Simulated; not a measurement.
# Ba2CdReO6: a trial structure relaxed

Where does Ba2CdReO6 go from the start given, structure listed in a database for this formula (Fm-3m, No. 225)?

Computed with an electronic-structure code (DFT PBE, scalar-relativistic, plane waves, PAW, unless a step's input says otherwise).

**1. Starting point**

Symmetry: Fm-3m, No. 225, cubic system. Conventional cell: a = 8.457 Å, b = 8.457 Å, c = 8.457 Å, α = 90.00°, β = 90.00°, γ = 90.00°. Ba (site symmetry -43m) is surrounded by 12 O at 3.00 Å. Cd (site symmetry m-3m) has 6 O at 2.29 Å in its first shell of neighbours. Re (site symmetry m-3m) has 6 O at 1.94 Å in its first shell of neighbours. O (site symmetry 4mm) has 1 Re at 1.94 Å and 1 Cd at 2.29 Å in its first shell of neighbours.

Structure file:

```xyz
10
Lattice="0.0000 4.2286 4.2286 4.2286 0.0000 4.2286 4.2286 4.2286 0.0000" Properties=species:S:1:pos:R:3 pbc="T T T"
Ba    6.3428    6.3428    6.3428
Ba    2.1143    2.1143    2.1143
Cd    0.0000    0.0000    0.0000
Re    4.2286    4.2286    4.2286
O     4.2286    4.2286    2.2876
O     6.1695    4.2286    4.2286
O     2.2876    4.2286    4.2286
O     4.2286    4.2286    6.1695
O     4.2286    6.1695    4.2286
O     4.2286    2.2876    4.2286
```

**2. Probe: one point at the start**

Contents of input.yaml:

```yaml
crystal:
  lattice:
    - [0.0, 4.228561, 4.228561]
    - [4.228561, 0.0, 4.228561]
    - [4.228561, 4.228561, 0.0]
  atoms:
    - { symbol: Ba, position: [0.75, 0.75, 0.75] }
    - { symbol: Ba, position: [0.25, 0.25, 0.25] }
    - { symbol: Cd, position: [0.0, 0.0, 0.0] }
    - { symbol: Re, position: [0.5, 0.5, 0.5], spin: 1.0 }
    - { symbol: O, position: [0.270492, 0.270492, 0.729508] }
    - { symbol: O, position: [0.270492, 0.729508, 0.729508] }
    - { symbol: O, position: [0.729508, 0.270492, 0.270492] }
    - { symbol: O, position: [0.729508, 0.729508, 0.270492] }
    - { symbol: O, position: [0.729508, 0.270492, 0.729508] }
    - { symbol: O, position: [0.270492, 0.729508, 0.270492] }
basis:
  ecutwfc: 420
kpoints:
  mp_grid: { grid: [4, 4, 4] }
hamiltonian:
  xc: pbe
scf:
  occupations: { method: gaussian, width: 0.1 }
  lower_state_search: "off"
output:
  forces: true
  stress: true
  eigenvalues: true
  populations: true
magnetization:
  spin_polarized: true
```

Started as:

```bash
> dft run input.yaml --threads 1 --pin off --max-ram 2560MiB --backend cpu --events-out ev --progress --plain --runs-dir out
```

Output (excerpt; [...] marks lines left out):

```text
Warning: RAYON_NUM_THREADS=1 ignored (pool sized by the plan → 1); use --threads N
[...]
Pseudopotentials: kind: paw
Pseudopotential: Ba, paw, valence charge 10, recommended cutoff 420 eV (normal), Ba.paw
Pseudopotential: Cd, paw, valence charge 20, recommended cutoff 420 eV (normal), Cd.paw
Pseudopotential: Re, paw, valence charge 15, recommended cutoff 420 eV (normal), Re.paw
Pseudopotential: O, paw, valence charge 6, recommended cutoff 420 eV (normal), O.paw
Functional definition: PBE
[...]
Crystal: 10 atoms, lattice volume = 151.219 Å³
Basis set: ecut = 420 eV, 2891 PW (Γ), exchange–correlation on 80×80×80 points (8 copies of the dense FFT grid, shifted against one another)
Bands: 56, of which v1, the nominal top of the filled ones, is band 46 counted from 1 (45 counted from 0)
Symmetry: 48 space group operations
Space group: Fm-3m (ITA 225), of the structure as read, at distance tolerance 5.3e-5 Å
Magnetic group: BNS 225.116 (UNI 1618), of the structure as read, at distance tolerance 5.3e-5 Å
k-points: 8 of 64
[...]
Starting moments: Σ|m| = 1 μB on 1 of 10 sites
[...]
SCF iter   1: F=—  HF=-34436.150827 eV  |F-HF|=—  |Δ(HF+E_count)|=         —  Δρ=4.53e-2 (↑4.53e-2 ↓3.66e-2)  dr2=1.83e1  dr2_m=1.88e-1  M=0.853 μB ∫|m|=0.892 μB  β_m=0.30  ethr=3.10e-3  ⟨swp⟩=10.9  Hψ=4562  notcnv=0
[...]
SCF converged after 14 iterations
Magnetization: 0.9977 μB (45.9988 up, 45.0012 down)
Absolute magnetization: 1.0401 μB (∫|ρ↑−ρ↓|, with the PAW one-centre terms)
Spin contamination: 0.0053 ħ² per cell (⟨S²⟩ above its minimum at these occupations)
[...]
Free energy (F): -34432.252677 eV
[...]
E sigma→0 (E₀):  -34432.239532 eV
Entropy (-TS):   -0.026291 eV (-2.629 meV/atom)
Fermi energy:    11.916302 eV
[...]
--- Forces (eV/Å), atoms counted from 1 ---
  atom   1  Ba     0.00000000     0.00000000    -0.00000000
  atom   2  Ba    -0.00000000     0.00000000     0.00000000
  atom   3  Cd     0.00000000     0.00000000    -0.00000000
  atom   4  Re     0.00000000    -0.00000000    -0.00000000
  atom   5  O      0.00000000    -0.00000000     0.24190596
  atom   6  O     -0.24190596    -0.00000000    -0.00000000
  atom   7  O      0.24190596     0.00000000     0.00000000
  atom   8  O     -0.00000000    -0.00000000    -0.24190596
[...]
--- Stress (GPa, compression-positive) ---
       -2.341358       0.000000      -0.000000
       -0.000000      -2.341358       0.000000
        0.000000      -0.000000      -2.341358
  P = ⅓ Tr σ = -2.3414 GPa (-23.414 kbar)
--- Band table (eV; the first three rows and the last of 16) ---
[...]
--- Löwdin populations: 10 sites ---
  site symbol       q [e]    m [muB]
     0     Ba      8.2951     0.0219
     1     Ba      8.2951     0.0219
     2     Cd     18.5141     0.0011
     3     Re     13.2693     0.7037
     4      O      6.9555     0.0320
     5      O      6.9555     0.0320
     6      O      6.9555     0.0320
     7      O      6.9555     0.0320
     8      O      6.9555     0.0320
     9      O      6.9555     0.0320
  spilling = 0.009819 (of n_electrons = 91.000000)
```

Wall time 20 s (1 thread of Arm Neoverse V1, shared host); peak memory 0.49 GiB.

Site by site:

| atom | moment in the atom's sphere (μB) | Löwdin electrons |
| --- | --- | --- |
| Ba1 | 0.01 | 8.29 |
| Ba2 | 0.01 | 8.29 |
| Cd3 | 0.00 | 18.51 |
| Re4 | 0.44 | 13.27 |
| O5 | 0.02 | 6.96 |
| O6 | 0.02 | 6.96 |
| O7 | 0.02 | 6.96 |
| O8 | 0.02 | 6.96 |
| O9 | 0.02 | 6.96 |
| O10 | 0.02 | 6.96 |

The Löwdin counts miss 0.89 of the 91 electrons, which the atomic orbitals do not span, so they are no charges.

From the probe: pressure -2.3 GPa, largest force 0.24 eV/Å, gap on this mesh none (metal). By this gap the next run takes a mesh of 8×8×8.

**3. Full relaxation**

input.yaml: that of step 2 with these lines changed.

```diff
@@ -9,3 +9,3 @@
     - { symbol: Cd, position: [0.0, 0.0, 0.0] }
-    - { symbol: Re, position: [0.5, 0.5, 0.5], spin: 1.0 }
+    - { symbol: Re, position: [0.5, 0.5, 0.5], spin: 0.48 }
     - { symbol: O, position: [0.270492, 0.270492, 0.729508] }
@@ -19,3 +19,3 @@
 kpoints:
-  mp_grid: { grid: [4, 4, 4] }
+  mp_grid: { grid: [8, 8, 8] }
 hamiltonian:
@@ -24,3 +24,2 @@
   occupations: { method: gaussian, width: 0.1 }
-  lower_state_search: "off"
 output:
@@ -32 +31,6 @@
   spin_polarized: true
+relax:
+  adjacent_minimum: "off"
+  f_tol: 0.01
+  max_steps: 80
+  cell: { stress_tol: 0.05 }
```

Started as:

```bash
> dft run input.yaml --threads 1 --pin off --max-ram 2560MiB --backend cpu --events-out ev --progress --plain --runs-dir out
```

Output:

```text
Warning: RAYON_NUM_THREADS=1 ignored (pool sized by the plan → 1); use --threads N
Engine: dft, aarch64-unknown-linux-gnu
Pseudopotentials: kind: paw
Pseudopotential: Ba, paw, valence charge 10, recommended cutoff 420 eV (normal), Ba.paw
Pseudopotential: Cd, paw, valence charge 20, recommended cutoff 420 eV (normal), Cd.paw
Pseudopotential: Re, paw, valence charge 15, recommended cutoff 420 eV (normal), Re.paw
Pseudopotential: O, paw, valence charge 6, recommended cutoff 420 eV (normal), O.paw
Functional definition: PBE
  parameter kappa = 0.804
  parameter beta = 0.06672455060314922
  exchange = pbe_x(kappa = kappa, mu = beta*pi^2/3)
  correlation = pbe_c(beta = beta)
Crystal: 10 atoms, lattice volume = 151.219 Å³
Basis set: ecut = 420 eV, 2891 PW (Γ), exchange–correlation on 80×80×80 points (8 copies of the dense FFT grid, shifted against one another)
Bands: 56, of which v1, the nominal top of the filled ones, is band 46 counted from 1 (45 counted from 0)
Symmetry: 48 space group operations
Space group: Fm-3m (ITA 225), of the structure as read, at distance tolerance 5.3e-5 Å
Magnetic group: BNS 225.116 (UNI 1618), of the structure as read, at distance tolerance 5.3e-5 Å
k-points: 29 of 512
Non-local potential: Ba, projectors of the file, l = 0: 3, l = 1: 2, l = 2: 2, l = 3: 2
Non-local potential: Cd, projectors of the file, l = 0: 3, l = 1: 2, l = 2: 2, l = 3: 1
Non-local potential: Re, projectors of the file, l = 0: 3, l = 1: 2, l = 2: 2, l = 3: 1
Non-local potential: O, projectors of the file, l = 0: 2, l = 1: 2, l = 2: 1
PAW form: soft (Blöchl's): semilocal exchange-correlation on the pseudo side does not see the compensation charge
PAW one-centre angular grid: Ba, 194 points (default); XC on 64 Gauss nodes
PAW one-centre angular grid: Cd, 590 points (default); XC on 64 Gauss nodes
PAW one-centre angular grid: Re, 590 points (default); XC on 64 Gauss nodes
PAW one-centre angular grid: O, 110 points (default); XC on 64 Gauss nodes
Initial density: superposition of atomic densities (chi_scale 0.1, normalization cell, long waves kept (reshape's long-wave potential 0.01 eV rms))
Starting moments: Σ|m| = 0.48 μB on 1 of 10 sites
Initial wavefunctions: pseudopotential atomic-orbital guess
Functional: x = pbe(κ = 0.804, μ = 0.2195149727645171), c = pbe(β = 0.06672455060314922)
SCF iter   1: F=—  HF=-34434.734278 eV  |F-HF|=—  |Δ(HF+E_count)|=         —  Δρ=3.67e-2 (↑3.66e-2 ↓3.67e-2)  dr2=1.27e1  dr2_m=7.33e-3  M=0.568 μB ∫|m|=0.583 μB  β_m=0.30  ethr=3.10e-3  ⟨swp⟩=10.4  Hψ=16115  notcnv=0
Mixer restart at iter 1: flushing history
preconditioner: auto → Kerker (q_TF=auto, 2.507 Å⁻¹)  [metal: Δε(μ)=0.006 eV  Ē_g=12.030 eV  σ=0.100 eV  W_gap=0.03  n_scr=50 (ndim 8)  ℏωp=25.4 eV  f_vac=0.000  D(μ)=5.64/eV (n_scr^D=58)]
spin=Collinear: Kerker preconditioning applied to the charge; magnetization (m = ρ↑ − ρ↓) channel mixes plain (no charge-response kernel on spin).
SCF iter   2: F=—  HF=-34433.703992 eV  |F-HF|=—  |Δ(HF+E_count)|=    1.03e0  Δρ=2.42e-2 (↑2.34e-2 ↓2.42e-2)  dr2=6.72e0  dr2_m=5.68e-3  M=0.606 μB ∫|m|=0.620 μB  β_m=0.60  ethr=3.10e-3  ⟨swp⟩=3.1  Hψ=5993  notcnv=0  defer=164
SCF iter   3: F=—  HF=-34432.175122 eV  |F-HF|=—  |Δ(HF+E_count)|=    1.53e0  Δρ=7.92e-3 (↑7.48e-3 ↓7.92e-3)  dr2=5.92e-1  dr2_m=3.64e-3  M=0.743 μB ∫|m|=0.757 μB  β_m=0.63  ethr=3.10e-3  ⟨swp⟩=5.7  Hψ=6795  notcnv=0  defer=170
SCF iter   4: F=—  HF=-34432.189807 eV  |F-HF|=—  |Δ(HF+E_count)|=   1.47e-2  Δρ=4.64e-3 (↑4.64e-3 ↓3.16e-3)  dr2=1.29e-1  dr2_m=3.69e-3  M=0.849 μB ∫|m|=0.865 μB  β_m=0.81  ethr=6.51e-4  ⟨swp⟩=4.7  Hψ=6634  notcnv=0  defer=156
SCF iter   5: F=—  HF=-34432.255868 eV  |F-HF|=—  |Δ(HF+E_count)|=         —  Δρ=2.61e-3 (↑2.61e-3 ↓1.99e-3)  dr2=2.10e-2  dr2_m=4.91e-3  M=0.997 μB ∫|m|=1.025 μB  β_m=0.81  ethr=1.42e-4  ⟨swp⟩=2.9  Hψ=6283  notcnv=0  defer=156
Mixer restart at iter 5: flushing history
SCF iter   6: F=—  HF=-34432.252082 eV  |F-HF|=—  |Δ(HF+E_count)|=   3.79e-3  Δρ=1.00e-3 (↑9.38e-4 ↓1.00e-3)  dr2=6.88e-3  dr2_m=4.13e-4  M=0.999 μB ∫|m|=1.034 μB  β_m=0.91  ethr=2.31e-5  ⟨swp⟩=2.5  Hψ=5437  notcnv=0  defer=153
SCF iter   7: F=—  HF=-34432.251403 eV  |F-HF|=—  |Δ(HF+E_count)|=   6.79e-4  Δρ=5.82e-4 (↑5.82e-4 ↓5.13e-4)  dr2=2.52e-3  dr2_m=4.28e-6  M=0.999 μB ∫|m|=1.038 μB  β_m=0.85  ethr=7.56e-6  ⟨swp⟩=2.1  Hψ=5840  notcnv=0  defer=153
SCF iter   8: F=—  HF=-34432.250881 eV  |F-HF|=—  |Δ(HF+E_count)|=   5.22e-4  Δρ=2.02e-4 (↑2.02e-4 ↓1.89e-4)  dr2=3.48e-4  dr2_m=6.68e-6  M=0.999 μB ∫|m|=1.039 μB  β_m=0.93  ethr=2.77e-6  ⟨swp⟩=2.0  Hψ=5209  notcnv=0  defer=153
SCF iter   9: F=—  HF=-34432.250773 eV  |F-HF|=—  |Δ(HF+E_count)|=   1.08e-4  Δρ=1.38e-4 (↑1.01e-4 ↓1.38e-4)  dr2=8.87e-5  dr2_m=1.35e-6  M=0.999 μB ∫|m|=1.039 μB  β_m=0.83  ethr=3.83e-7  ⟨swp⟩=2.0  Hψ=5732  notcnv=0  defer=153
SCF iter  10: F=—  HF=-34432.250728 eV  |F-HF|=—  |Δ(HF+E_count)|=   4.48e-5  Δρ=3.72e-5 (↑2.65e-5 ↓3.72e-5)  dr2=1.28e-5  dr2_m=3.59e-7  M=0.999 μB ∫|m|=1.039 μB  β_m=0.92  ethr=9.75e-8  ⟨swp⟩=2.0  Hψ=5819  notcnv=0  defer=153
SCF iter  11: F=—  HF=-34432.250726 eV  |F-HF|=—  |Δ(HF+E_count)|=   1.56e-6  Δρ=1.42e-5 (↑1.42e-5 ↓1.42e-5)  dr2=1.74e-6  dr2_m=2.26e-9  M=0.999 μB ∫|m|=1.039 μB  β_m=0.96  ethr=1.41e-8  ⟨swp⟩=2.0  Hψ=5352  notcnv=0  defer=153
SCF iter  12: F=—  HF=-34432.250727 eV  |F-HF|=—  |Δ(HF+E_count)|=   7.41e-7  Δρ=4.13e-6 (↑3.74e-6 ↓4.13e-6)  dr2=1.61e-7  dr2_m=5.54e-10  M=0.999 μB ∫|m|=1.039 μB  β_m=0.98  ethr=1.91e-9  ⟨swp⟩=2.0  Hψ=5700  notcnv=0  defer=153
iter 13 did not close the SCF: its close was put off until two iterations running show no level that it waits for move by more than its bar (scf_convergence_deferred on its scf_iter line)
SCF iter  13: F=-34432.250727 eV  HF=-34432.250727 eV  |F-HF|=2.88e-9  |Δ(HF+E_count)|=   4.25e-8  Δρ=1.01e-6 (↑8.46e-7 ↓1.01e-6)  dr2=4.13e-9  dr2_m=4.78e-10  M=0.999 μB ∫|m|=1.039 μB  β_m=0.99  ethr=1.10e-10  ⟨swp⟩=16.7  Hψ=20167  notcnv=0
iter 14 did not close the SCF: its close was put off until two iterations running show no level that it waits for move by more than its bar (scf_convergence_deferred on its scf_iter line)
SCF iter  14: F=-34432.250727 eV  HF=-34432.250727 eV  |F-HF|=3.35e-10  |Δ(HF+E_count)|=   4.10e-9  Δρ=2.24e-7 (↑2.24e-7 ↓2.15e-7)  dr2=2.17e-10  dr2_m=1.56e-11  M=0.999 μB ∫|m|=1.039 μB  β_m=0.99  ethr=4.54e-12  ⟨swp⟩=1.5  Hψ=8852  notcnv=0
SCF iter  15: F=-34432.250727 eV  HF=-34432.250727 eV  |F-HF|=1.46e-11  |Δ(HF+E_count)|=  3.71e-10  Δρ=5.11e-8 (↑4.87e-8 ↓5.11e-8)  dr2=1.77e-11  dr2_m=3.11e-13  M=0.999 μB ∫|m|=1.039 μB  ethr=1.00e-12  ⟨swp⟩=1.4  Hψ=8078  notcnv=0
SCF 1 converged in 15 iterations: F = -34432.250727 eV  dr2 = 1.77e-11
relax step   1: F+E_penalty+E_count = -34432.25072728 eV  Δ(F+E_penalty+E_count) = +0.000e0 eV  max|allowed force component| = 2.418e-1 eV/Å  Δτ_max = 0.0000 Å  P = -2.336 GPa  Ω = 151.219 Å³  (15 SCF iters, dr2 threshold 1.00e-7 eV, accepted)
[... from here on, the SCF cycles and remarks between the steps are left out ...]
relax step   2: F+E_penalty+E_count = -34432.27702792 eV  Δ(F+E_penalty+E_count) = -2.630e-2 eV  max|allowed force component| = 3.054e-2 eV/Å  Δτ_max = 0.0012 Å  P = +0.801 GPa  Ω = 147.870 Å³  energy of the carried Pulay correction = +1.063e-2 eV  (10 SCF iters, dr2 threshold 1.00e-6 eV, accepted)
relax step   3: F+E_penalty+E_count = -34432.27658597 eV  Δ(F+E_penalty+E_count) = +4.420e-4 eV  max|allowed force component| = 1.760e-2 eV/Å  Δτ_max = 0.0026 Å  P = -0.027 GPa  Ω = 148.890 Å³  energy of the carried Pulay correction = +7.364e-3 eV  (7 SCF iters, dr2 threshold 1.00e-6 eV, accepted)
relax step   4: F+E_penalty+E_count = -34432.27657035 eV  Δ(F+E_penalty+E_count) = +1.562e-5 eV  max|allowed force component| = 2.884e-3 eV/Å  Δτ_max = 0.0004 Å  P = -0.007 GPa  Ω = 148.904 Å³  energy of the carried Pulay correction = +7.322e-3 eV  (6 SCF iters, dr2 threshold 1.94e-8 eV, accepted)
relax step   5: F+E_penalty+E_count = -34432.26967735 eV  Δ(F+E_penalty+E_count) = +6.893e-3 eV  max|allowed force component| = 2.768e-3 eV/Å  Δτ_max = 0.0000 Å  P = -0.085 GPa  Ω = 148.904 Å³  stress off target by 8.52e-2 GPa  SCF on the basis re-selected at this cell (its energy is not comparable with the rows above)  (8 SCF iters)
relax step   6: F+E_penalty+E_count = -34432.26999502 eV  Δ(F+E_penalty+E_count) = -3.177e-4 eV  max|allowed force component| = 1.270e-4 eV/Å  Δτ_max = 0.0001 Å  P = -0.005 GPa  Ω = 148.812 Å³  energy of the carried Pulay correction = +2.929e-4 eV  (7 SCF iters, dr2 threshold 1.81e-8 eV, accepted)
relax step   7: F+E_penalty+E_count = -34432.26984520 eV  Δ(F+E_penalty+E_count) = +1.498e-4 eV  max|allowed force component| = 1.182e-4 eV/Å  Δτ_max = 0.0000 Å  P = -0.007 GPa  Ω = 148.812 Å³  stress off target by 6.74e-3 GPa  SCF on the basis re-selected at this cell (its energy is not comparable with the rows above)  (5 SCF iters)
basis re-selected at this cell: Δ(F+E_penalty+E_count) = +1.498e-4 eV, ΔP = -0.002 GPa vs the last step (what re-selecting the basis moved, of the pressure what is left beyond the Pulay correction that the steps carried, after the strain that the cell walked since its last selection, with what the two solves' SCF thresholds leave and, on support functions, any second-order correction that the steps lacked; it is no measure of the basis error at this ecutwfc). This SCF's stress stands 6.74e-3 GPa from its target on what of the cell is left free (relax.cell.stress_tol is 5.00e-2 GPa) and its largest allowed force component is 1.18e-4 eV/Å (relax.f_tol is 1.00e-2 eV/Å): within both
SCF converged after 5 iterations
Magnetization: 0.9988 μB (45.9994 up, 45.0006 down)
Absolute magnetization: 1.0389 μB (∫|ρ↑−ρ↓|, with the PAW one-centre terms)
Spin contamination: 0.0050 ħ² per cell (⟨S²⟩ above its minimum at these occupations)
Per-site moments (μB) at R_I (Å): [(0.009829537226721993, 1.2289111789529954), (0.009829537226721991, 1.228911178952996), (0.00460508745548543, 0.9392887515681542), (0.42910681549727037, 0.7956851305182487), (0.020740604804782462, 0.7956851305182487), (0.020740604804782375, 0.7956851305182492), (0.020740604804782358, 0.7956851305182487), (0.020740604804782445, 0.7956851305182492), (0.02074060480478245, 0.7956851305182492), (0.020740604804782393, 0.7956851305182487)]
Free energy (F): -34432.269845 eV
Harris-Foulkes:  -34432.269845 eV  (|F-HF|=3.64e-11)
Internal energy: -34432.245666 eV  (E = F + TS)
E sigma→0 (E₀):  -34432.257755 eV
Entropy (-TS):   -0.024179 eV (-2.418 meV/atom)
Fermi energy:    12.216448 eV
--- Per-component energies (eV) ---
  E_band       = -651.533565
  E_kinetic    = 2430.240924
  E_local      = -7778.270664  (includes V_loc(G=0)·N_el)
  E_nonlocal   = 483.575686
  E_hartree    = 3272.809972
  E_xc         = -1360.529242
  E_vxc        = -1362.893790  (∫ρ·V_xc dr)
  E_paw        = -24142.064728  (= ΣΔE_a)
  E_vpaw       = -969.820160  (= ΣTr[D̂ρ^β])
  E_aug_tail   = 0.014528  (compensation charges beyond the density's cutoff)
  E_ewald      = -7338.022142
  E_smearing   = -0.024179  (= −TS)
  E_closure    = 0.000000  (closes the sum)
  Σ components = -34432.269845   (vs F -34432.269845, Δ=0.00e0)
--- Forces (eV/Å), atoms counted from 1 ---
  atom   1  Ba    -0.00000000    -0.00000000     0.00000000
  atom   2  Ba     0.00000000     0.00000000    -0.00000000
  atom   3  Cd     0.00000000    -0.00000000    -0.00000000
  atom   4  Re     0.00000000    -0.00000000     0.00000000
  atom   5  O      0.00000000    -0.00000000     0.00011824
  atom   6  O     -0.00011824    -0.00000000    -0.00000000
  atom   7  O      0.00011824     0.00000000     0.00000000
  atom   8  O     -0.00000000     0.00000000    -0.00011824
  atom   9  O      0.00000000    -0.00011824     0.00000000
  atom  10  O     -0.00000000     0.00011824    -0.00000000
  max |Σ_I F_I| component: 1.85e-17 eV/Å
--- Stress (GPa, compression-positive) ---
       -0.006736      -0.000000      -0.000000
       -0.000000      -0.006736       0.000000
       -0.000000       0.000000      -0.006736
  P = ⅓ Tr σ = -0.0067 GPa (-0.067 kbar)
--- Band table (eV; the first three rows and the last of 58) ---
  k-point 0 ↑: bands = ["-90.1075", "-70.7949", "-51.2138", "-51.2138", "-51.2138", "-32.6984", "-32.6984", "-32.6984", "-15.5253", "-15.3986", "-7.4494", "-6.7664", "-6.7664", "-6.2395", "-6.2395", "-6.2395", "-1.1200", "-1.1200", "-1.1200", "-0.6557", "-0.6557", "-0.6557", "3.0136", "3.0136", "3.7444", "3.7444", "3.7444", "4.2523", "6.1627", "6.1627", "6.1627", "6.7670", "6.7670", "7.1332", "7.1332", "7.1332", "8.6650", "8.6650", "8.6650", "9.1844", "9.1844", "9.1844", "9.6855", "9.6855", "9.6855", "12.2959", "12.2959", "12.2959", "14.1771", "14.5502", "14.5502", "15.6526", "15.6526", "15.6526", "17.4559", "17.4559"]
[... 3 lines left out ...]
--- Relaxed structure (5 steps of the walk, 5 accepted, 2 SCFs on fresh bases) ---
  F+E_penalty+E_count = -34432.26984520 eV   max|allowed force component| = 1.182e-4 eV/Å   (the final SCF, on the basis selected at the relaxed cell)
  cell:  # Å, volume = 148.8117 Å³
    - [-3.455299150808571e-34, 4.205997289906432, 4.205997289906432]
    - [4.205997289906432, 1.5763807136783223e-34, 4.205997289906432]
    - [4.205997289906432, 4.205997289906432, -3.885221175082887e-34]
  atoms:
    - { symbol: Ba, position: [0.7500000000000001, 0.7500000000000001, 0.7500000000000001] }
    - { symbol: Ba, position: [0.25, 0.25, 0.25] }
    - { symbol: Cd, position: [-3.012697588305958e-20, -1.2178990250598522e-20, 4.486996408115248e-21] }
    - { symbol: Re, position: [0.5, 0.5, 0.5] }
    - { symbol: O, position: [0.27069247591168555, 0.27069247591168555, 0.7293075240883145] }
    - { symbol: O, position: [0.27069247591168544, 0.7293075240883146, 0.7293075240883145] }
    - { symbol: O, position: [0.7293075240883145, 0.27069247591168555, 0.27069247591168555] }
    - { symbol: O, position: [0.7293075240883146, 0.7293075240883146, 0.27069247591168544] }
    - { symbol: O, position: [0.7293075240883146, 0.27069247591168544, 0.7293075240883145] }
    - { symbol: O, position: [0.27069247591168555, 0.7293075240883145, 0.27069247591168555] }
--- Löwdin populations: 10 sites ---
  site symbol       q [e]    m [muB]
     0     Ba      8.2945     0.0225
     1     Ba      8.2945     0.0225
     2     Cd     18.5120     0.0011
     3     Re     13.2655     0.6982
     4      O      6.9560     0.0326
     5      O      6.9560     0.0326
     6      O      6.9560     0.0326
     7      O      6.9560     0.0326
     8      O      6.9560     0.0326
     9      O      6.9560     0.0326
  spilling = 0.009863 (of n_electrons = 91.000000)
```

It took 5.7 min on 1 thread of Arm Neoverse V1, shared host; peak memory 0.71 GiB.

Relaxation path:

| step | energy from step 1 (eV/cell) | largest force component (eV/Å) | pressure (GPa) | volume (Å³) |
| --- | --- | --- | --- | --- |
| 1 | 0.0000 | 0.2418 | -2.34 | 151.22 |
| 2 | -0.0263 | 0.0305 | 0.80 | 147.87 |
| 3 | -0.0259 | 0.0176 | -0.03 | 148.89 |
| 4 | -0.0258 | 0.0029 | -0.01 | 148.90 |
| 5 | -0.0189 | 0.0028 | -0.09 | 148.90 |
| 6 | -0.0193 | 0.0001 | -0.01 | 148.81 |
| 7 | -0.0191 | 0.0001 | -0.01 | 148.81 |

Step 1 is the start. Steps 5, 7 each repeat the geometry before them on a plane-wave basis chosen anew, so the energy can jump there without any move.

Lengths and angles in the start's conventional setting:

|  | before | after | change |
| --- | --- | --- | --- |
| a (Å) | 8.457 | 8.412 | -0.5 % |
| b (Å) | 8.457 | 8.412 | -0.5 % |
| c (Å) | 8.457 | 8.412 | -0.5 % |
| volume (Å³/atom) | 15.12 | 14.88 | -1.6 % |
| shortest distance (Å) | 1.941 | 1.929 | -0.6 % |
| space group (0.01 Å) | Fm-3m | Fm-3m | same |

The run keeps the 48 symmetry operations of the start, so it could not have lowered the symmetry.

By site:

| atom | moment in the atom's sphere (μB) | Löwdin electrons |
| --- | --- | --- |
| Ba1 | 0.01 | 8.29 |
| Ba2 | 0.01 | 8.29 |
| Cd3 | 0.00 | 18.51 |
| Re4 | 0.43 | 13.27 |
| O5 | 0.02 | 6.96 |
| O6 | 0.02 | 6.96 |
| O7 | 0.02 | 6.96 |
| O8 | 0.02 | 6.96 |
| O9 | 0.02 | 6.96 |
| O10 | 0.02 | 6.96 |

The Löwdin counts miss 0.90 of the 91 electrons, which the atomic orbitals do not span, so they are no charges.

(Part 1 of 2 ends here.)
